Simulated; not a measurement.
# C7H14: one molecule under many settings

How do the results and run time of C7H14 respond when the settings are drawn wide?

Computed with an electronic-structure code, Gaussian basis. Level: the settings change from run to run.

**1. The relaxed structure**

The geometry comes from an earlier relaxation with PBE0-D4 in a triple-zeta def2 set; it is a stationary point, not always the lowest conformer.

SMILES `C[C@@H]1CC[C@H](C)C1`, 21 atoms, charge 0, spin multiplicity 1.

Atoms are counted from 1 here; the program's logs count them from 0.

Bond lengths: C1–C2 1.515 Å, C1–H8 1.093 Å, C1–H9 1.095 Å, C1–H10 1.093 Å, C2–C3 1.537 Å, C2–C7 1.524 Å, C2–H11 1.098 Å, C3–C4 1.541 Å, C3–H12 1.095 Å, C3–H13 1.092 Å, C4–C5 1.537 Å, C4–H14 1.092 Å, C4–H15 1.095 Å, C5–C6 1.515 Å, C5–C7 1.524 Å, C5–H16 1.098 Å, C6–H17 1.093 Å, C6–H18 1.093 Å and more. Angles: C2–C1–H8 111.4°, C2–C1–H9 110.6°, C2–C1–H10 111.6°, H8–C1–H9 107.6°, H8–C1–H10 107.7°, H9–C1–H10 107.8°, C1–C2–C3 114.1°, C1–C2–C7 115.0°, C1–C2–H11 108.5°, C3–C2–C7 103.1°, C3–C2–H11 108.3°, C7–C2–H11 107.4°, C2–C3–C4 106.2°, C2–C3–H12 109.3°, C2–C3–H13 111.7°, C4–C3–H12 110.4°, C4–C3–H13 112.8°, H12–C3–H13 106.5° and more.

**2. LC-wPBE/aug-pcseg-2**

Options: multiplicity 3.

in.yaml

```yaml
crystal:
  periodic: [false, false, false]
  atoms:
    - {symbol: C, position_ang: [-2.003037, -1.627075, 0.231970]}
    - {symbol: C, position_ang: [-0.604092, -1.115518, -0.044659]}
    - {symbol: C, position_ang: [0.231898, -0.860730, 1.219973]}
    - {symbol: C, position_ang: [1.203938, 0.282435, 0.868449]}
    - {symbol: C, position_ang: [0.906891, 0.663069, -0.591049]}
    - {symbol: C, position_ang: [1.177776, 2.117416, -0.917805]}
    - {symbol: C, position_ang: [-0.538989, 0.218988, -0.777782]}
    - {symbol: H, position_ang: [-1.981422, -2.573255, 0.779564]}
    - {symbol: H, position_ang: [-2.563724, -0.906782, 0.836184]}
    - {symbol: H, position_ang: [-2.560720, -1.792165, -0.693786]}
    - {symbol: H, position_ang: [-0.077698, -1.855274, -0.662010]}
    - {symbol: H, position_ang: [-0.430549, -0.560390, 2.037920]}
    - {symbol: H, position_ang: [0.745431, -1.765385, 1.553383]}
    - {symbol: H, position_ang: [2.251288, 0.005194, 1.007995]}
    - {symbol: H, position_ang: [1.023513, 1.148553, 1.512925]}
    - {symbol: H, position_ang: [1.529485, 0.036969, -1.243593]}
    - {symbol: H, position_ang: [2.224836, 2.378260, -0.741144]}
    - {symbol: H, position_ang: [0.951479, 2.343082, -1.963347]}
    - {symbol: H, position_ang: [0.562597, 2.773171, -0.293460]}
    - {symbol: H, position_ang: [-1.211619, 0.939593, -0.292049]}
    - {symbol: H, position_ang: [-0.837261, 0.149865, -1.827707]}
basis:
  gaussian: {orbitals: aug-pcseg-2}
magnetization: {spin_polarized: true, initial_magnetization: 2}
hamiltonian: {xc: {name: LC-wPBE}}
output: {forces: true}
```

On the command line:

```
> dft run in.yaml --threads 2 --pin off --events-out ev --progress --plain --max-ram 32768MiB --backend cuda --devices 0, --max-vram 18GiB
```

What it wrote, shortened:

```text
Functional definition: LC-wPBE
  name "LC-wPBE"
  cite "Vydrov & Scuseria, J. Chem. Phys. 125, 234109 (2006) doi:10.1063/1.2409292"
  cite "Heyd & Scuseria, J. Chem. Phys. 120, 7274 (2004) doi:10.1063/1.1668634"
  cite "Ernzerhof & Perdew, J. Chem. Phys. 109, 3313 (1998) doi:10.1063/1.476928"
  cite "Perdew, Burke & Ernzerhof, Phys. Rev. Lett. 77, 3865 (1996) doi:10.1103/PhysRevLett.77.3865"
  parent pbe
[...]
2282 factors; their error is unknown
1362 factors; integrals over basis functions are off by at most 1.7e-5 eV
[...]
mean field -7478.29475221 eV, -274.8222631734 hartree, gradient 8.8e-7 eV, S^2 2.005035; 6 other end points of the search recorded, 1 dependent functions left out
[...]
reference -7478.29475223 eV, -274.8222631741 hartree; 29, 27 occupied and 614, 616 virtual orbitals, 2282 factors
Total energy: -7478.29475223 eV, -274.8222631741 hartree
Atom 0 at    -2.003037    -1.627075     0.231970 Å, force    -0.150105     0.194289    -0.000051 eV/Å
Atom 1 at    -0.604092    -1.115518    -0.044659 Å, force     0.145396    -0.159824    -0.004463 eV/Å
Atom 2 at     0.231898    -0.860730     1.219973 Å, force     0.547489    -0.075994    -0.635227 eV/Å
Atom 3 at     1.203938     0.282435     0.868449 Å, force     0.058970    -1.716612    -0.837989 eV/Å
Atom 4 at     0.906891     0.663069    -0.591049 Å, force    -3.533280     5.304028     4.512769 eV/Å
Atom 5 at     1.177776     2.117416    -0.917805 Å, force     0.429750    -0.922817    -0.523782 eV/Å
Atom 6 at    -0.538989     0.218988    -0.777782 Å, force    -0.218735    -1.467659    -1.277667 eV/Å
Atom 7 at    -1.981422    -2.573255     0.779564 Å, force     0.076291     0.108821    -0.053100 eV/Å
Atom 8 at    -2.563724    -0.906782     0.836184 Å, force    -0.015004    -0.062078    -0.033156 eV/Å
Atom 9 at    -2.560720    -1.792165    -0.693786 Å, force     0.097294     0.014613     0.085102 eV/Å
Atom 10 at    -0.077698    -1.855274    -0.662010 Å, force     0.090385     0.122727     0.040050 eV/Å
Atom 11 at    -0.430549    -0.560390     2.037920 Å, force     0.030135     0.312482     0.025386 eV/Å
Atom 12 at     0.745431    -1.765385     1.553383 Å, force     0.032252     0.094095    -0.030826 eV/Å
Atom 13 at     2.251288     0.005194     1.007995 Å, force     0.380588    -0.103418     0.345752 eV/Å
Atom 14 at     1.023513     1.148553     1.512925 Å, force     0.308139     0.535369    -0.379625 eV/Å
Atom 15 at     1.529485     0.036969    -1.243593 Å, force     1.496891    -2.369350    -1.346175 eV/Å
Atom 16 at     2.224836     2.378260    -0.741144 Å, force    -0.018085    -0.043453     0.100895 eV/Å
Atom 17 at     0.951479     2.343082    -1.963347 Å, force    -0.079095    -0.069945     0.058119 eV/Å
Atom 18 at     0.562597     2.773171    -0.293460 Å, force    -0.055369    -0.093252     0.038377 eV/Å
Atom 19 at    -1.211619     0.939593    -0.292049 Å, force     0.400400     0.432515    -0.065655 eV/Å
Atom 20 at    -0.837261     0.149865    -1.827707 Å, force    -0.024307    -0.034538    -0.018733 eV/Å
Dipole moment:    -1.413730     0.873185     1.288251 e Å
```

Run time: 38 s. Hardware: 1 × H100 (card shared with other runs) with 2 threads of AMD EPYC 7R13, shared host; peak host memory 1.9 GiB.

Largest force 7.809 eV/Å, dipole 10.10 D, ⟨S²⟩ 2.005.

**3. r2SCAN/cc-pVTZ**

Options: charge +1, multiplicity 2, rVV10 dispersion.

in.yaml: that of step 2 with these lines changed.

```diff
@@ -25,5 +25,6 @@
 basis:
-  gaussian: {orbitals: aug-pcseg-2}
-magnetization: {spin_polarized: true, initial_magnetization: 2}
-hamiltonian: {xc: {name: LC-wPBE}}
+  gaussian: {orbitals: cc-pVTZ}
+total_charge: 1
+magnetization: {spin_polarized: true, initial_magnetization: 1}
+hamiltonian: {xc: {name: r2SCAN}, dispersion: rvv10}
 output: {forces: true}
```

Same command.

What it wrote, shortened:

```text
Functional definition: r2SCAN+rVV10
  name "r2SCAN+rVV10"
  cite "Furness, Kaplan, Ning, Perdew & Sun, J. Phys. Chem. Lett. 11, 8208 (2020) doi:10.1021/acs.jpclett.0c02405"
  cite "Furness, Kaplan, Ning, Perdew & Sun, J. Phys. Chem. Lett. 11, 9248 (2020) doi:10.1021/acs.jpclett.0c03077"
  cite "Vydrov & Van Voorhis, J. Chem. Phys. 133, 244103 (2010) doi:10.1063/1.3521275"
  cite "Sabatini, Gorni & de Gironcoli, Phys. Rev. B 87, 041108(R) (2013) doi:10.1103/PhysRevB.87.041108"
  cite "Ning et al., Phys. Rev. B 106, 075422 (2022) doi:10.1103/PhysRevB.106.075422"
  parent "r2scan"
[...]
1988 factors; their error is unknown
[...]
mean field -7473.79323512 eV, -274.6568354715 hartree, gradient 2.7e-6 eV, S^2 0.752332; 10 other end points of the search recorded, 0 dependent functions left out
[...]
Atom 11 at    -0.430549    -0.560390     2.037920 Å, force     0.006852    -0.099164     0.417003 eV/Å
Atom 12 at     0.745431    -1.765385     1.553383 Å, force     0.006994    -0.272083     0.372114 eV/Å
Atom 13 at     2.251288     0.005194     1.007995 Å, force     0.363836     0.145984     0.243155 eV/Å
Atom 14 at     1.023513     1.148553     1.512925 Å, force     0.215048     0.144282     0.341558 eV/Å
Atom 15 at     1.529485     0.036969    -1.243593 Å, force    -0.143621    -0.518720    -0.271255 eV/Å
Atom 16 at     2.224836     2.378260    -0.741144 Å, force     0.274334     0.042746     0.173743 eV/Å
Atom 17 at     0.951479     2.343082    -1.963347 Å, force     0.123066    -0.020382     0.038712 eV/Å
Atom 18 at     0.562597     2.773171    -0.293460 Å, force     0.164318     0.141441     0.119260 eV/Å
Atom 19 at    -1.211619     0.939593    -0.292049 Å, force     0.013690    -0.025831    -0.048395 eV/Å
Atom 20 at    -0.837261     0.149865    -1.827707 Å, force     0.025872     0.006854     0.094236 eV/Å
Dipole moment:     0.093907    -0.063614     0.051659 e Å
```

Run time: 33 s. Hardware: 1 × H100 (card shared with other runs) with 2 threads of AMD EPYC 7R13, shared host; peak host memory 1.1 GiB.

Largest force 2.528 eV/Å, ⟨S²⟩ 0.752.

**4. BHLYP/aug-cc-pVTZ**

This run has charge +1, multiplicity 2, density fitting with def2-universal-jkfit, D4 dispersion.

in.yaml: that of step 3 with these lines changed.

```diff
@@ -25,6 +25,5 @@
 basis:
-  gaussian: {orbitals: cc-pVTZ}
+  gaussian: {orbitals: aug-cc-pVTZ, fitting: {mean_field: def2-universal-jkfit}}
 total_charge: 1
 magnetization: {spin_polarized: true, initial_magnetization: 1}
-hamiltonian: {xc: {name: r2SCAN}, dispersion: rvv10}
-output: {forces: true}
+hamiltonian: {xc: {name: BHLYP}, dispersion: d4}
```

Launched as before.

What it wrote:

```text
Functional definition: BHLYP
  name "BHLYP"
  cite "Becke, J. Chem. Phys. 98, 1372 (1993) doi:10.1063/1.464304"
  cite "Becke, Phys. Rev. A 38, 3098 (1988) doi:10.1103/PhysRevA.38.3098"
  cite "Lee, Yang & Parr, Phys. Rev. B 37, 785 (1988) doi:10.1103/PhysRevB.37.785"
  parameter a = 0.5
  exchange = (1 - a)*b88_x + a*exact_x
  correlation = lyp_c
777 factors; integrals over basis functions are off by at most 9.4e-1 eV
mean field evaluation 1: about -7456.0838 eV, gradient 6.3e1 eV
mean field evaluation 2: about -7453.1752 eV, gradient 6.7e1 eV
mean field evaluation 4: about -7474.9051 eV, gradient 5.0e0 eV
mean field evaluation 8: about -7475.0482 eV, gradient 6.3e-1 eV
mean field evaluation 16: about -7475.1644 eV, gradient 5.6e-2 eV
mean field evaluation 32: about -7475.1310 eV, gradient 2.0e0 eV
mean field -7475.16437490 eV, -274.7072239293 hartree, gradient 1.2e-5 eV, S^2 0.756481; 6 other end points of the search recorded, 0 dependent functions left out
reference -7475.16459478 eV, -274.7072320097 hartree; 28, 27 occupied and 616, 617 virtual orbitals, 777 factors
Total energy: -7475.63333368 eV, -274.7244578466 hartree
```

Run time: 25 s. Hardware: 1 × H100 (card shared with other runs) with 2 threads of AMD EPYC 7R13, shared host; peak host memory 1.2 GiB.

⟨S²⟩ 0.756.

**5. B2PLYP/aug-pcseg-2**

in.yaml: that of step 4 with these lines changed.

```diff
@@ -25,5 +25,4 @@
 basis:
-  gaussian: {orbitals: aug-cc-pVTZ, fitting: {mean_field: def2-universal-jkfit}}
-total_charge: 1
-magnetization: {spin_polarized: true, initial_magnetization: 1}
-hamiltonian: {xc: {name: BHLYP}, dispersion: d4}
+  gaussian: {orbitals: aug-pcseg-2}
+hamiltonian: {xc: {name: B2PLYP}}
+output: {forces: true}
```

The command is unchanged.

What it wrote, shortened:

```text
Functional definition: B2PLYP
  name "B2PLYP"
  cite "Grimme, J. Chem. Phys. 124, 034108 (2006) doi:10.1063/1.2148954"
  cite "Becke, Phys. Rev. A 38, 3098 (1988) doi:10.1103/PhysRevA.38.3098"
  cite "Lee, Yang & Parr, Phys. Rev. B 37, 785 (1988) doi:10.1103/PhysRevB.37.785"
[...]
3725 factors; integrals over basis functions are off by at most 1.1e-3 eV
[...]
mean field -7472.60569449 eV, -274.6131941584 hartree, gradient 6.8e-7 eV, S^2 0.000000; 0 other end points of the search recorded, 1 dependent functions left out
7 core orbitals not correlated: weight in the atoms' cores, before any rotation towards them, 1.000 or more for the frozen orbitals, at most 0.000 for the correlated occupied ones
reference -7472.60594069 eV, -274.6132032061 hartree; 21, 21 occupied and 615, 615 virtual orbitals, 3725 factors
second order -40.01795580 eV of doubles, -0.00000000 eV of singles
[...]
Atom 11 at    -0.430549    -0.560390     2.037920 Å, force     0.069970    -0.029963    -0.079249 eV/Å
Atom 12 at     0.745431    -1.765385     1.553383 Å, force    -0.051539     0.091092    -0.032424 eV/Å
Atom 13 at     2.251288     0.005194     1.007995 Å, force    -0.105092     0.028161    -0.012955 eV/Å
Atom 14 at     1.023513     1.148553     1.512925 Å, force     0.019456    -0.089239    -0.061092 eV/Å
Atom 15 at     1.529485     0.036969    -1.243593 Å, force    -0.061784     0.067540     0.064221 eV/Å
Atom 16 at     2.224836     2.378260    -0.741144 Å, force    -0.105318    -0.021016    -0.021007 eV/Å
Atom 17 at     0.951479     2.343082    -1.963347 Å, force     0.026873    -0.018463     0.104383 eV/Å
Atom 18 at     0.562597     2.773171    -0.293460 Å, force     0.067181    -0.066335    -0.067475 eV/Å
Atom 19 at    -1.211619     0.939593    -0.292049 Å, force     0.061766    -0.066070    -0.044290 eV/Å
Atom 20 at    -0.837261     0.149865    -1.827707 Å, force     0.028317     0.006291     0.098765 eV/Å
Dipole moment:     0.021785    -0.026411    -0.025690 e Å
```

Wall time 28 s (1 × H100 (card shared with other runs) with 2 threads of AMD EPYC 7R13, shared host); peak host memory 7.3 GiB.

Largest force 0.347 eV/Å, dipole 0.21 D.

**6. BHLYP/6-31++G****

Options: density fitting with cc-pVTZ-jkfit, D4 dispersion, high accuracy.

in.yaml: that of step 5 with these lines changed.

```diff
@@ -25,4 +25,5 @@
 basis:
-  gaussian: {orbitals: aug-pcseg-2}
-hamiltonian: {xc: {name: B2PLYP}}
+  gaussian: {orbitals: "6-31++G**", fitting: {mean_field: cc-pVTZ-jkfit}}
+hamiltonian: {xc: {name: BHLYP}, dispersion: d4}
+accuracy: high
 output: {forces: true}
```

On the command line:

```
> dft run in.yaml --threads 2 --pin off --events-out ev --progress --plain --max-ram 32768MiB --backend cpu
```

What it wrote, shortened:

```text
Functional definition: BHLYP
  name "BHLYP"
  cite "Becke, J. Chem. Phys. 98, 1372 (1993) doi:10.1063/1.464304"
  cite "Becke, Phys. Rev. A 38, 3098 (1988) doi:10.1103/PhysRevA.38.3098"
  cite "Lee, Yang & Parr, Phys. Rev. B 37, 785 (1988) doi:10.1103/PhysRevB.37.785"
[...]
973 factors; integrals over basis functions are off by at most 1.1e-1 eV
[...]
mean field -7483.87304141 eV, -275.0272615206 hartree, gradient 8.0e-8 eV, S^2 0.000000; 0 other end points of the search recorded, 0 dependent functions left out
[...]
reference -7483.87308284 eV, -275.0272630429 hartree; 28, 28 occupied and 189, 189 virtual orbitals, 973 factors
Total energy: -7484.39423546 eV, -275.0464150484 hartree
Atom 0 at    -2.003037    -1.627075     0.231970 Å, force    -0.243719    -0.078932     0.052570 eV/Å
Atom 1 at    -0.604092    -1.115518    -0.044659 Å, force     0.133294    -0.160734    -0.137018 eV/Å
[...]
Atom 11 at    -0.430549    -0.560390     2.037920 Å, force     0.123557    -0.050351    -0.131137 eV/Å
Atom 12 at     0.745431    -1.765385     1.553383 Å, force    -0.083380     0.152146    -0.055401 eV/Å
Atom 13 at     2.251288     0.005194     1.007995 Å, force    -0.175331     0.044089    -0.021983 eV/Å
Atom 14 at     1.023513     1.148553     1.512925 Å, force     0.034501    -0.154864    -0.099105 eV/Å
Atom 15 at     1.529485     0.036969    -1.243593 Å, force    -0.103434     0.122479     0.108219 eV/Å
Atom 16 at     2.224836     2.378260    -0.741144 Å, force    -0.175779    -0.044878    -0.029500 eV/Å
Atom 17 at     0.951479     2.343082    -1.963347 Å, force     0.037847    -0.039352     0.175935 eV/Å
Atom 18 at     0.562597     2.773171    -0.293460 Å, force     0.108435    -0.105099    -0.112611 eV/Å
Atom 19 at    -1.211619     0.939593    -0.292049 Å, force     0.108061    -0.120852    -0.094625 eV/Å
Atom 20 at    -0.837261     0.149865    -1.827707 Å, force     0.049643     0.011664     0.175236 eV/Å
Dipole moment:     0.021445    -0.025223    -0.022764 e Å
```

Wall time 16 s (2 threads of AMD EPYC 7R13, shared host).

Largest force 0.293 eV/Å, dipole 0.19 D.

[end of part 1 of 2]
